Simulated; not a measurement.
# TiZn: energy against the total moment, part 4 of 4

Aim: map the energy of TiZn against its total spin moment, held by a constraint, beside free and non-magnetic runs and runs in a field. Methods of the runs shown: PAW.

DFT PBE; a Materials Project cell.

## (10) Total moment held at 1.6 μB, PAW

The input, input.yaml:

```yaml
crystal:
  lattice:
    - [3.12374757, 0.0, 0.0]
    - [0.0, 3.12374757, 0.0]
    - [0.0, 0.0, 3.12374757]
  atoms:
    - { symbol: Ti, position: [0.5, 0.5, 0.5], spin: 1.6 }
    - { symbol: Zn, position: [0.0, 0.0, 0.0] }
magnetization:
  spin_polarized: true
  initial_magnetization: 1.6
  spin_locking: { lock_magnetization: hard }
kpoints:
  mp_grid: { grid: [12, 12, 12] }
scf:
  occupations: { method: fermi_dirac, width: 0.05 }
  lower_state_search: "off"
hamiltonian:
  xc: pbe
  pseudopotentials: { kind: paw }
output:
  forces: true
  stress: true
  eigenvalues: true
  write_density: true
  write_potential: true
  elf: true
  volumetric_format: npy
```

Run with:

```bash
$ dft run input.yaml --threads 1 --pin off --max-ram 3072MiB --backend cpu --events-out ev --progress --plain --runs-dir out
```

The log of the run:

```text
Warning: output.stress: scf.convergence.dr2_threshold = 1e-7 eV (the SCF's general default) is looser than the 2e-10 eV advised for a printed stress (1e-10 eV for each atom of the cell: 2). What an SCF threshold leaves in a stress goes as its square root, and in the free energy as the threshold itself, and one threshold admits the most on a small cell: of the crystals measured, under no hybrid functional and no lock of the moments, on runs that ended without the residual-converged pass, on stresses that held no estimate of that error, the worst erred by over 100 MPa in a component at 1e-7 eV an atom and by under 5 at 1e-10. Set scf.convergence.dr2_threshold to 2e-10 eV or tighter. The threshold is an SCF's pass mark: one that does not reach it within its budget of iterations ends unconverged, or closes short of it on a stop that the run arms, and scf.convergence.dr2_threshold's page says what that costs each kind of run
Engine: dft
Pseudopotentials: kind: paw
Pseudopotential: Ti, paw, valence charge 12, recommended cutoff 420 eV (normal)
Pseudopotential: Zn, paw, valence charge 12, recommended cutoff 420 eV (normal)
Functional definition: PBE
  parameter kappa = 0.804
  parameter beta = 0.06672455060314922
  exchange = pbe_x(kappa = kappa, mu = beta*pi^2/3)
  correlation = pbe_c(beta = beta)
Crystal: 2 atoms, lattice volume = 30.481 Å³
Basis set: ecut = 420 eV, 619 PW (Γ), exchange–correlation on 48×48×48 points (8 copies of the dense FFT grid, shifted against one another)
Bands: 17, of which v1, the nominal top of the filled ones, is band 12 counted from 1 (11 counted from 0)
Symmetry: 48 space group operations
Space group: Pm-3m (ITA 221), of the structure as read, at distance tolerance 3.1e-5 Å
Magnetic group: BNS 221.92 (UNI 1594), of the structure as read, at distance tolerance 3.1e-5 Å
k-points: 84 of 1728
Non-local potential: Ti, projectors of the file, l = 0: 3, l = 1: 2, l = 2: 3, l = 3: 1
Non-local potential: Zn, projectors of the file, l = 0: 2, l = 1: 2, l = 2: 3, l = 3: 1
PAW form: soft (Blöchl's): semilocal exchange-correlation on the pseudo side does not see the compensation charge
PAW one-centre angular grid: Ti, 590 points (default); XC on 64 Gauss nodes
PAW one-centre angular grid: Zn, 590 points (default); XC on 64 Gauss nodes
Initial density: superposition of atomic densities (chi_scale 0.1, normalization cell)
Starting moments: Σ|m| = 1.6 μB on 1 of 2 sites
Initial wavefunctions: pseudopotential atomic-orbital guess
Functional: x = pbe(κ = 0.804, μ = 0.2195149727645171), c = pbe(β = 0.06672455060314922)
SCF iter   1: F=—  HF=-5819.078356 eV  |F-HF|=—  |Δ(HF+E_count)|=         —  Δρ=5.53e-2 (↑5.04e-2 ↓5.53e-2)  dr2=1.93e0  dr2_m=2.44e-1  M=1.600 μB ∫|m|=1.600 μB  β_m=0.30  ethr=3.10e-3  ⟨swp⟩=5.5  Hψ=12560  notcnv=0
preconditioner: auto → none  [metal: Δε(μ)=0.023 eV  Ē_g=6.971 eV  σ=0.050 eV  W_gap=0.12  n_scr=6 (ndim 8)  ℏωp=26.9 eV  f_vac=0.000  D(μ)=1.67/eV (n_scr^D=18)  sad-step TF]
SCF iter   2: F=—  HF=-5818.789331 eV  |F-HF|=—  |Δ(HF+E_count)|=   2.89e-1  Δρ=2.98e-2 (↑2.98e-2 ↓2.32e-2)  dr2=3.00e-1  dr2_m=1.39e-1  M=1.600 μB ∫|m|=1.600 μB  β_m=0.38  ethr=3.10e-3  ⟨swp⟩=2.0  Hψ=6288  notcnv=0  defer=63
SCF iter   3: F=—  HF=-5818.743791 eV  |F-HF|=—  |Δ(HF+E_count)|=   4.55e-2  Δρ=1.48e-2 (↑1.48e-2 ↓1.43e-2)  dr2=8.89e-2  dr2_m=4.26e-2  M=1.600 μB ∫|m|=1.600 μB  β_m=0.51  ethr=1.25e-3  ⟨swp⟩=2.2  Hψ=5062  notcnv=0  defer=68
SCF iter   4: F=—  HF=-5818.743899 eV  |F-HF|=—  |Δ(HF+E_count)|=   1.08e-4  Δρ=6.30e-3 (↑6.30e-3 ↓2.75e-3)  dr2=1.72e-2  dr2_m=2.58e-3  M=1.600 μB ∫|m|=1.600 μB  β_m=0.48  ethr=3.70e-4  ⟨swp⟩=2.0  Hψ=4906  notcnv=0  defer=68
SCF iter   5: F=—  HF=-5818.743823 eV  |F-HF|=—  |Δ(HF+E_count)|=   7.52e-5  Δρ=2.41e-3 (↑2.10e-3 ↓2.41e-3)  dr2=1.52e-3  dr2_m=5.24e-4  M=1.600 μB ∫|m|=1.600 μB  β_m=0.73  ethr=7.17e-5  ⟨swp⟩=2.6  Hψ=5917  notcnv=0  defer=72
SCF iter   6: F=—  HF=-5818.746198 eV  |F-HF|=—  |Δ(HF+E_count)|=   2.37e-3  Δρ=3.05e-4 (↑3.05e-4 ↓1.45e-4)  dr2=1.37e-5  dr2_m=9.35e-6  M=1.600 μB ∫|m|=1.600 μB  β_m=0.79  ethr=6.35e-6  ⟨swp⟩=2.1  Hψ=4932  notcnv=0  defer=73
SCF iter   7: F=—  HF=-5818.746255 eV  |F-HF|=—  |Δ(HF+E_count)|=   5.73e-5  Δρ=1.39e-4 (↑1.18e-4 ↓1.39e-4)  dr2=8.66e-6  dr2_m=1.31e-6  M=1.600 μB ∫|m|=1.600 μB  β_m=0.89  ethr=5.70e-8  ⟨swp⟩=2.0  Hψ=4828  notcnv=0  defer=73
iter 8 did not close the SCF: its close was put off for a magnetic moment that had not settled (scf_convergence_deferred on its scf_iter line)
SCF iter   8: F=-5818.746258 eV  HF=-5818.746258 eV  |F-HF|=1.50e-7  |Δ(HF+E_count)|=   3.43e-6  Δρ=2.22e-5 (↑2.22e-5 ↓1.51e-5)  dr2=3.17e-8  dr2_m=8.65e-8  M=1.600 μB ∫|m|=1.600 μB  β_m=0.95  ethr=4.17e-10  ⟨swp⟩=7.9  Hψ=18243  notcnv=0
SCF iter   9: F=-5818.746259 eV  HF=-5818.746259 eV  |F-HF|=1.10e-8  |Δ(HF+E_count)|=   2.67e-7  Δρ=4.59e-6 (↑4.59e-6 ↓3.41e-6)  dr2=1.16e-8  dr2_m=4.70e-10  M=1.600 μB ∫|m|=1.600 μB  ethr=1.32e-10  ⟨swp⟩=5.3  Hψ=15849  notcnv=0
SCF 1 converged in 9 iterations: F = -5818.746259 eV  dr2 = 1.16e-8
SCF converged after 9 iterations
Stability checked in part: among states of this total moment the steps that led to this state did not find it unstable. No probe was made; neither looks for a lower state of another moment (fixed_total_moment; see scf.lower_state_search)
Magnetization: 1.6000 μB (12.8000 up, 11.2000 down)
Absolute magnetization: 1.6000 μB (∫|ρ↑−ρ↓|, with the PAW one-centre terms)
Spin contamination: 0.0057 ħ² per cell (⟨S²⟩ above its minimum at these occupations)
Per-site moments (μB) at R_I (Å): [(1.1023713921190865, 1.1159134596348375), (0.0775567893045509, 1.1159134596348375)]
Free energy (F): -5818.746259 eV
Harris-Foulkes:  -5818.746259 eV  (|F-HF|=1.10e-8)
Internal energy: -5818.731481 eV  (E = F + TS)
E sigma→0 (E₀):  -5818.738870 eV
Entropy (-TS):   -0.014778 eV (-7.389 meV/atom)
Fermi energy:    13.244009 (↑ 13.680012, ↓ 12.808005) eV
--- Per-component energies (eV) ---
  E_band       = -82.129712
  E_kinetic    = 405.662004
  E_local      = -2267.125095  (includes V_loc(G=0)·N_el)
  E_nonlocal   = 616.262055
  E_hartree    = 948.521734
  E_xc         = -237.000966
  E_vxc        = -176.918615  (∫ρ·V_xc dr)
  E_paw        = -2869.321656  (= ΣΔE_a)
  E_vpaw       = -557.047195  (= ΣTr[D̂ρ^β])
  E_aug_tail   = -0.000203  (compensation charges beyond the density's cutoff)
  E_ewald      = -2415.729352
  E_smearing   = -0.014778  (= −TS)
  E_closure    = -0.000000  (closes the sum)
  Σ components = -5818.746259   (vs F -5818.746259, Δ=0.00e0)
--- Forces (eV/Å), atoms counted from 1 ---
  atom   1  Ti     0.00000000     0.00000000     0.00000000
  atom   2  Zn     0.00000000     0.00000000     0.00000000
  max |Σ_I F_I| component: 6.38e-30 eV/Å
--- Stress (GPa, compression-positive) ---
        6.741107      -0.000000       0.000000
       -0.000000       6.741107       0.000000
        0.000000       0.000000       6.741107
  P = ⅓ Tr σ = 6.7411 GPa (67.411 kbar)
--- Band table (eV; the first three rows and the last of 168) ---
  k-point 0 ↑: bands = ["-43.9996", "-20.1948", "-20.1948", "-20.1948", "4.3137", "5.5785", "5.5785", "6.0954", "6.0954", "6.0954", "12.0886", "12.0886", "15.1413", "15.1413", "15.1413", "19.2657", "19.2657"]
  k-point 1 ↑: bands = ["-43.9984", "-20.2086", "-20.1937", "-20.1937", "4.4332", "5.5902", "5.6038", "6.0886", "6.0886", "6.0989", "12.0830", "12.0948", "14.9720", "14.9720", "15.1398", "18.6396", "19.5530"]
  k-point 2 ↑: bands = ["-43.9950", "-20.2459", "-20.1907", "-20.1907", "4.7802", "5.6221", "5.6807", "6.0701", "6.0701", "6.1082", "11.9957", "12.1119", "14.5819", "14.5819", "15.1357", "17.4398", "20.3000"]
  k-point 83 ↓: bands = ["-42.9094", "-19.2983", "-19.2983", "-19.2983", "5.8274", "5.8274", "5.8274", "6.3919", "6.3919", "11.1436", "11.1436", "11.1436", "15.1303", "17.0552", "17.0552", "19.3227", "19.3227"]
```

Wall time 15 s (1 thread of Arm Neoverse N1, shared host); peak memory 0.4 GiB.

Read from it: total moment 1.60 μB; site moments Ti1 1.10, Zn2 0.08 μB; pressure 6.74 GPa; no gap.

Density in a lattice plane of the grid's cell (edges 3.12 and 3.12 Å, at 0.000 of the third edge), which holds Zn.

Ten even steps from ' ' (0.16 e/Å³) to '@' (45.47 e/Å³):
```
##++--..                                  ..--++
----::                                      ::--
....                                          ..
                                                
                                                
                                                
                                                
                                                
                                                
                                                
                                                
                                                
                                                
                                                
                                                
                                                
....                                          ..
----::                                      ::--
##++--..                                  ..--++
@@##++::                                  ::++##
```
Columns run along the first of these edges and rows up along the second, over one cell in 24 and 20 even steps from the bottom left corner. Atoms in the plane (fractional): Zn at (0.00, 0.00).

ELF in the same plane.

Ten even steps from '0' (0.00) to '9' (0.45):
```
000012445689998654421000
000023455789998755432000
001234556799999765543210
222345567899999876554322
444455678999999987655444
445556788998889988765554
556678889888888898887665
777889998888788889998877
999999998877777889999999
999999998877777889999999
999999998877777889999999
777889998888788889998877
556678889888888898887665
445556788998889988765554
444455678999999987655444
222345567899999876554322
001234556799999765543210
000023455789998755432000
000012445689998654421000
000012445689998654421000
```
Columns run along the first of these edges and rows up along the second, over one cell in 24 and 20 even steps from the bottom left corner. Atoms in the plane (fractional): Zn at (0.00, 0.00).

Both are smooth fields of the valence electrons: close to the nuclei they are not physical.

Spin density (up less down) in a lattice plane of the grid's cell (edges 3.12 and 3.12 Å, at 0.000 of the third edge), which holds Zn.

Ten even steps from ' ' (0.00 e/Å³) to '@' (0.18 e/Å³):
```
##++--..                                  ..--++
--::..                                      ..::
....                                          ..
                                                
                  ..............                
              ..........::..........            
            ......::::::::::::::......          
            ....::::::------::::::....          
          ......::::----------::::......        
          ......::::----------::::......        
          ......::::----------::::......        
            ....::::::------::::::....          
            ......::::::::::::::......          
              ..........::..........            
                  ..............                
                                                
....                                          ..
--::..                                      ..::
##++--..                                  ..--++
@@##++::                                  ::++##
```
Columns run along the first of these edges and rows up along the second, over one cell in 24 and 20 even steps from the bottom left corner. Atoms in the plane (fractional): Zn at (0.00, 0.00).

Maxima of ELF outside the ion cores: 0.45 on the Zn–Zn line, 1.6 Å from Zn.

## (11) Field of 500 T on the spins, PAW

The input, input.yaml:

```yaml
crystal:
  lattice:
    - [3.12374757, 0.0, 0.0]
    - [0.0, 3.12374757, 0.0]
    - [0.0, 0.0, 3.12374757]
  atoms:
    - { symbol: Ti, position: [0.5, 0.5, 0.5], spin: 0.05 }
    - { symbol: Zn, position: [0.0, 0.0, 0.0] }
magnetization:
  spin_polarized: true
  magnetic_field: 500
kpoints:
  mp_grid: { grid: [12, 12, 12] }
scf:
  occupations: { method: fermi_dirac, width: 0.05 }
  convergence: { dr2_threshold: 1.0e-10 }
  lower_state_search: "off"
hamiltonian:
  xc: pbe
  pseudopotentials: { kind: paw }
output:
  forces: true
  stress: true
  eigenvalues: true
```

Run with:

```bash
$ dft run input.yaml --threads 1 --pin off --max-ram 3072MiB --backend cpu --events-out ev --progress --plain --runs-dir out
```

The log of the run, cut to the lines that bear on the results:

```text
[...]
[... 4 set-up lines as earlier in the session ...]
[...]
Crystal: 2 atoms, lattice volume = 30.481 Å³
Basis set: ecut = 420 eV, 619 PW (Γ), exchange–correlation on 48×48×48 points (8 copies of the dense FFT grid, shifted against one another)
[...]
--- Stress (GPa, compression-positive) ---
        2.468645       0.000000       0.000000
        0.000000       2.468645       0.000000
       -0.000000       0.000000       2.468645
  P = ⅓ Tr σ = 2.4686 GPa (24.686 kbar)
--- Band table (eV; the first three rows and the last of 168) ---
  k-point 0 ↑: bands = ["-43.8922", "-20.0639", "-20.0639", "-20.0639", "4.5104", "5.6617", "5.6617", "6.1499", "6.1499", "6.1499", "12.4760", "12.4760", "15.2396", "15.2396", "15.2396", "19.4229", "19.4229"]
[...]
```

Run time: 15 s. Hardware: 1 thread of Arm Neoverse N1, shared host; peak memory 0.4 GiB.

Read from it: total moment 0.02 μB; site moments Ti1 0.01, Zn2 0.00 μB; pressure 2.47 GPa; no gap.

## (12) Field of 1000 T on the spins, PAW

input.yaml: that of step 11 with these lines changed.

```diff
@@ -10,3 +10,3 @@
   spin_polarized: true
-  magnetic_field: 500
+  magnetic_field: 1000
 kpoints:
```

Run with:

```bash
$ dft run input.yaml --threads 1 --pin off --max-ram 3072MiB --backend cpu --events-out ev --progress --plain --runs-dir out
```

The log of the run, cut to the lines that bear on the results:

```text
[...]
[... 4 set-up lines as earlier in the session ...]
[...]
Crystal: 2 atoms, lattice volume = 30.481 Å³
Basis set: ecut = 420 eV, 619 PW (Γ), exchange–correlation on 48×48×48 points (8 copies of the dense FFT grid, shifted against one another)
[...]
--- Stress (GPa, compression-positive) ---
        2.489321       0.000000       0.000000
        0.000000       2.489321       0.000000
        0.000000       0.000000       2.489321
  P = ⅓ Tr σ = 2.4893 GPa (24.893 kbar)
--- Band table (eV; the first three rows and the last of 168) ---
  k-point 0 ↑: bands = ["-43.9287", "-20.1004", "-20.1004", "-20.1004", "4.4787", "5.6324", "5.6324", "6.1208", "6.1208", "6.1208", "12.4357", "12.4357", "15.2062", "15.2062", "15.2062", "19.3923", "19.3923"]
[...]
```

It took 16 s on 1 thread of Arm Neoverse N1, shared host; peak memory 0.4 GiB.

Result: total moment 0.04 μB; site moments Ti1 0.03, Zn2 0.00 μB; pressure 2.49 GPa; no gap.

## (13) All runs together

The reference is each method's run without spin polarisation. Energies of runs in a field hold the field's term.

```
                              run  method  energy from the method's reference (meV/atom)  total moment (μB)  largest site moment (μB)  cycles   time
free moments from the typed start     PAW                                            0.0               0.00                      0.00      17   20 s
             no spin polarisation     PAW                                            0.0                  –                         –       6  5.7 s
        total moment held at 0 μB     PAW                                            0.0               0.00                      0.00       8  7.2 s
      total moment held at 0.2 μB     PAW                                            9.3               0.20                      0.15      11   18 s
      total moment held at 0.4 μB     PAW                                           24.8               0.40                      0.30      10   12 s
      total moment held at 0.6 μB     PAW                                           41.1               0.60                      0.45      10   12 s
      total moment held at 0.9 μB     PAW                                           66.3               0.90                      0.67      10   17 s
      total moment held at 1.2 μB     PAW                                           99.1               1.20                      0.87      10   13 s
      total moment held at 1.6 μB     PAW                                          169.6               1.60                      1.10       9   15 s
      field of 500 T on the spins     PAW                                           -0.1               0.02                      0.01      16   15 s
     field of 1000 T on the spins     PAW                                           -0.5               0.04                      0.03      18   16 s
```

## (14) Summary of results

What follows sums up all 4 parts.

```
               quantity          value
      free moment (PAW)   0.00 μB/cell
gain by magnetism (PAW)   0.0 meV/atom
  moment in 500 T (PAW)  0.017 μB/cell
```

What this shows: By PAW the moments die away or gain nothing: the crystal is non-magnetic at this level. Among the values held (PAW) the energy is lowest at 0.00 μB (+0.0 meV/atom) and highest at 1.60 μB (+169.6). A field of 500 T moves the moment from 0.000 to 0.017 μB a cell, 0.035 μB per 1000 T if taken as linear, which it needn't be. Spin fluctuations and temperature are left out. Other magnetic orders may lie lower; this is the state that the run reached. The k mesh (12×12×12) wasn't tested for convergence.
